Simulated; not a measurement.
# TlAgTe2: guest atoms put in

The task, for TlAgTe2: relax the crystal and test it as a host for Li.

Program: an electronic-structure code. Level of theory: DFT r2SCAN, scalar-relativistic, plane waves, PAW. These are calculated values, not measurements.

3 further runs of the same task are left out: 3 set aside as unsound or not needed.

**1. The system as given**

The structure is tetragonal, space group I-4m2 (No. 119). Conventional cell: a = 3.920 Å, b = 3.920 Å, c = 15.220 Å, α = 90.00°, β = 90.00°, γ = 90.00°. Tl (site symmetry -4m2) has 8 Te at 3.41 Å and 4 Tl at 3.92 Å as nearest neighbours. Ag (site symmetry -4m2) is surrounded by 4 Te at 2.67 Å. Te (site symmetry 2mm) has 2 Ag at 2.67 Å and 4 Tl at 3.41 Å as nearest neighbours.

As a file:

```
Tl Ag Te
1.0
    -1.96000    1.96000    7.61000
     1.96000   -1.96000    7.61000
     1.96000    1.96000   -7.61000
Tl Ag Te
1 1 2
Direct
  0.00000 0.00000 0.00000
  0.75000 0.25000 0.50000
  0.36900 0.36900 0.00000
  0.63100 0.63100 0.00000
```

The structure comes from the Crystallography Open Database.

**2. A first look at the start**

Input file input.yaml:

```yaml
crystal:
  lattice:
    - [-1.96, 1.96, 7.61]
    - [1.96, -1.96, 7.61]
    - [1.96, 1.96, -7.61]
  atoms:
    - { symbol: Tl, position: [0.0, 0.0, 0.0] }
    - { symbol: Ag, position: [0.75, 0.25, 0.5] }
    - { symbol: Te, position: [0.369, 0.369, 0.0] }
    - { symbol: Te, position: [0.631, 0.631, 0.0] }
basis:
  ecutwfc: 500
kpoints:
  mp_grid: { grid: [6, 6, 6] }
hamiltonian:
  xc: r2scan
scf:
  occupations: { method: gaussian, width: 0.1 }
output:
  forces: true
  stress: true
  eigenvalues: true
```

On the command line:

```bash
> dft run input.yaml --threads 2 --pin off --max-ram 5120MiB --backend cpu --events-out ev --progress --plain --runs-dir out
```

The log of the run, shortened:

```text
[...]
SCF converged after 6 iterations
Free energy (F): -33052.161111 eV
[...]
E sigma→0 (E₀):  -33052.154823 eV
Entropy (-TS):   -0.012577 eV (-3.144 meV/atom)
Fermi energy:    9.263629 eV
[...]
--- Forces (eV/Å), atoms counted from 1 ---
  atom   1  Tl    -0.00000000     0.00000000     0.00000000
  atom   2  Ag     0.00000000    -0.00000000     0.00000000
  atom   3  Te    -0.00000000     0.00000000     0.31092213
  atom   4  Te     0.00000000     0.00000000    -0.31092213
[...]
--- Stress (GPa, compression-positive) ---
        1.342215       0.000000      -0.000000
        0.000000       1.342215       0.000000
       -0.000000       0.000000       4.882301
  P = ⅓ Tr σ = 2.5222 GPa (25.222 kbar)
--- Band table (eV; the first three rows and the last of 30) ---
[...]
```

It took 4.8 s on 2 threads of AMD EPYC 9R45 (Zen 5), shared host; peak memory 0.69 GiB.

The probe gives pressure 2.5 GPa, largest force 0.31 eV/Å, gap on this mesh none (metal). The gap decides the next run's mesh: 12×12×12 points.

(Part 1 of 4 ends here.)
